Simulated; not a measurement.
# The first electron to leave Th⁴⁺

Th⁴⁺ stands in [Rn]. From which sub-shell is an electron easiest to take? Each removal is a run of its own. The parent's configuration is the lowest that an earlier search found at this level.

The numbers are computed with a radial shooting solver on a logarithmic mesh, Libxc functionals (Dirac Kohn-Sham, relativistic LDA (MacDonald-Vosko exchange, VWN5 correlation), spin-unpolarised, spherical densities, finite nucleus), except any that are marked as measured or tabulated.

5 further runs of the same task are left out: 5 set aside as unsound or not needed.

## Step 1: The system

```
element            : thorium (Z = 90)
charge             : +4
electrons          : 86
configuration      : [Rn]
nuclear rms radius : 5.7848 fm
```

In the logs a row gives level, spin channel, occupation and eigenvalue; Etot, Ekin, Encl (electron-nucleus), Eh (Hartree) and Exc are energies, all in hartree; err is the last residual, it the number of iterations.

A shell typed twice in an input gives the lower j, then the higher j.

## Step 2: The parent, Th⁴⁺

From an earlier run at this level the parent has E = -26444.167786 hartree and these outer levels (eV):

```
level  occupation  energy (eV)
5s1/2           2      -313.73
5p1/2           2      -257.28
5p3/2           4      -211.01
5d3/2           4      -127.86
5d5/2           6      -121.01
6s1/2           2      -78.126
6p1/2           2      -61.376
6p3/2           4      -52.942
```

## Step 3: Remove 6p3/2: [Hg] 6p(1/2: 2, 3/2: 3)

Input:

```text
Z 90
configuration [Hg] 6p2 6p3
relativity Dirac
functional lda_x_rel,vwn5
spin unpolarised
j_filling energy
nucleus finite rms 5.7848 fm
c 137.035999084
```

What it wrote:

```text
1s1/2   1   2.0000       -4000.72281672
2s1/2   1   2.0000        -743.32783253
2p1/2   1   2.0000        -717.30923185
2p3/2   1   4.0000        -593.10454343
3s1/2   1   2.0000        -187.72476171
3p1/2   1   2.0000        -175.71286957
3p3/2   1   4.0000        -147.22971753
3d3/2   1   4.0000        -127.75771017
3d5/2   1   6.0000        -121.87236298
4s1/2   1   2.0000         -48.47453825
4p1/2   1   2.0000         -43.06234159
4p3/2   1   4.0000         -35.70571012
4d3/2   1   4.0000         -26.94593599
4d5/2   1   6.0000         -25.57638552
4f5/2   1   6.0000         -14.02938598
4f7/2   1   8.0000         -13.67850614
5s1/2   1   2.0000         -12.04087820
5p1/2   1   2.0000          -9.96551072
5p3/2   1   4.0000          -8.26299674
5d3/2   1   4.0000          -5.20329801
5d5/2   1   6.0000          -4.95009865
6s1/2   1   2.0000          -3.33704850
6p1/2   1   2.0000          -2.70701679
6p3/2   1   3.0000          -2.37873703
Etot -26442.006936172293
Ekin 31826.091483132823
Encl -67646.6550342823
Eh 9759.94193680468
Exc -381.3853218274944
err 1.1339517349998978e-08
it 14
```

E − E(parent) = 58.800 eV.

## Step 4: Remove 6p1/2: [Hg] 6p(1/2: 1, 3/2: 4)

Settings, as their differences from step 3:

```diff
@@ -1,3 +1,3 @@
 Z 90
-configuration [Hg] 6p2 6p3
+configuration [Hg] 6p1 6p4
 relativity Dirac
```

What it wrote:

```text
1s1/2   1   2.0000       -4000.77192206
2s1/2   1   2.0000        -743.37069719
2p1/2   1   2.0000        -717.35250581
2p3/2   1   4.0000        -593.14718006
3s1/2   1   2.0000        -187.76642366
3p1/2   1   2.0000        -175.75464079
3p3/2   1   4.0000        -147.27130071
3d3/2   1   4.0000        -127.79929429
3d5/2   1   6.0000        -121.91391326
4s1/2   1   2.0000         -48.51546212
4p1/2   1   2.0000         -43.10328252
4p3/2   1   4.0000         -35.74650053
4d3/2   1   4.0000         -26.98668925
4d5/2   1   6.0000         -25.61709283
4f5/2   1   6.0000         -14.07006817
4f7/2   1   8.0000         -13.71916569
5s1/2   1   2.0000         -12.07980428
5p1/2   1   2.0000         -10.00418840
5p3/2   1   4.0000          -8.30095127
5d3/2   1   4.0000          -5.23973954
5d5/2   1   6.0000          -4.98611839
6s1/2   1   2.0000          -3.36138349
6p1/2   1   1.0000          -2.72861145
6p3/2   1   4.0000          -2.39732350
Etot -26441.677152845685
Ekin 31824.864988523128
Encl -67641.83176795926
Eh 9756.61554170502
Exc -381.3259151145724
err 1.1399651498032221e-08
it 14
```

E − E(parent) = 67.774 eV.

## Step 5: Remove 6s1/2: [Xe] 4f14 5d10 6s1 6p6

Settings, as their differences from step 4:

```diff
@@ -1,3 +1,3 @@
 Z 90
-configuration [Hg] 6p1 6p4
+configuration [Xe] 4f14 5d10 6s1 6p6
 relativity Dirac
```

What it wrote:

```text
1s1/2   1   2.0000       -4000.80718183
2s1/2   1   2.0000        -743.40713968
2p1/2   1   2.0000        -717.38792491
2p3/2   1   4.0000        -593.18309126
3s1/2   1   2.0000        -187.80405083
3p1/2   1   2.0000        -175.79202326
3p3/2   1   4.0000        -147.30883399
3d3/2   1   4.0000        -127.83677248
3d5/2   1   6.0000        -121.95144271
4s1/2   1   2.0000         -48.55323327
4p1/2   1   2.0000         -43.14098882
4p3/2   1   4.0000         -35.78412855
4d3/2   1   4.0000         -27.02430720
4d5/2   1   6.0000         -25.65468073
4f5/2   1   6.0000         -14.10770774
4f7/2   1   8.0000         -13.75678845
5s1/2   1   2.0000         -12.11549265
5p1/2   1   2.0000         -10.03950924
5p3/2   1   4.0000          -8.33530253
5d3/2   1   4.0000          -5.27224553
5d5/2   1   6.0000          -5.01811880
6s1/2   1   1.0000          -3.38108635
6p1/2   1   2.0000          -2.74577435
6p3/2   1   4.0000          -2.41176178
Etot -26441.043108367005
Ekin 31823.93708759561
Encl -67637.35385011045
Eh 9753.646798360625
Exc -381.2731442127923
err 1.1908595097861036e-08
it 14
```

E − E(parent) = 85.027 eV.

## Step 6: Remove 5d5/2: [Xe] 4f14 5d(3/2: 4, 5/2: 5) 6s2 6p6

Settings, as their differences from step 5:

```diff
@@ -1,3 +1,3 @@
 Z 90
-configuration [Xe] 4f14 5d10 6s1 6p6
+configuration [Xe] 4f14 5d4 5d5 6s2 6p6
 relativity Dirac
```

What it wrote:

```text
1s1/2   1   2.0000       -4001.04760959
2s1/2   1   2.0000        -743.67119637
2p1/2   1   2.0000        -717.65010424
2p3/2   1   4.0000        -593.44753090
3s1/2   1   2.0000        -188.05706659
3p1/2   1   2.0000        -176.04591864
3p3/2   1   4.0000        -147.56119494
3d3/2   1   4.0000        -128.09325869
3d5/2   1   6.0000        -122.20725591
4s1/2   1   2.0000         -48.79369741
4p1/2   1   2.0000         -43.38160379
4p3/2   1   4.0000         -36.02228722
4d3/2   1   4.0000         -27.26305453
4d5/2   1   6.0000         -25.89264023
4f5/2   1   6.0000         -14.34532307
4f7/2   1   8.0000         -13.99398329
5s1/2   1   2.0000         -12.31729297
5p1/2   1   2.0000         -10.23543329
5p3/2   1   4.0000          -8.51556437
5d3/2   1   4.0000          -5.43193981
5d5/2   1   5.0000          -5.17224075
6s1/2   1   2.0000          -3.44421389
6p1/2   1   2.0000          -2.79672389
6p3/2   1   4.0000          -2.45101609
Etot -26439.360649748556
Ekin 31824.213646135635
Encl -67618.05264154264
Eh 9735.366488515201
Exc -380.8881428567516
err 1.101001045890377e-08
it 14
```

E − E(parent) = 130.81 eV.

## Step 7: Summary of results

```
        case                   final configuration  Δ-SCF (eV)  −ε of the level emptied (eV)
remove 6p3/2               [Hg] 6p(1/2: 2, 3/2: 3)      58.800                        52.942
remove 6p1/2               [Hg] 6p(1/2: 1, 3/2: 4)      67.774                        61.376
remove 6s1/2                [Xe] 4f14 5d10 6s1 6p6      85.027                        78.126
remove 5d5/2  [Xe] 4f14 5d(3/2: 4, 5/2: 5) 6s2 6p6      130.81                        121.01
```

In words: The 6p3/2 electron leaves first, at 58.800 eV; the next cheapest, 6p1/2, costs 67.774 eV. 6p3/2 is also the highest occupied level of the parent. NIST lists 58 eV (theoretical), between the same two configurations. Spin polarisation and multiplet splitting are left out, so open shells lie too high by an amount that depends on their filling.

Run times: 5 timed runs behind this took 0.12 to 0.13 s of wall time each (median 0.12 s), on one thread (processor not recorded).
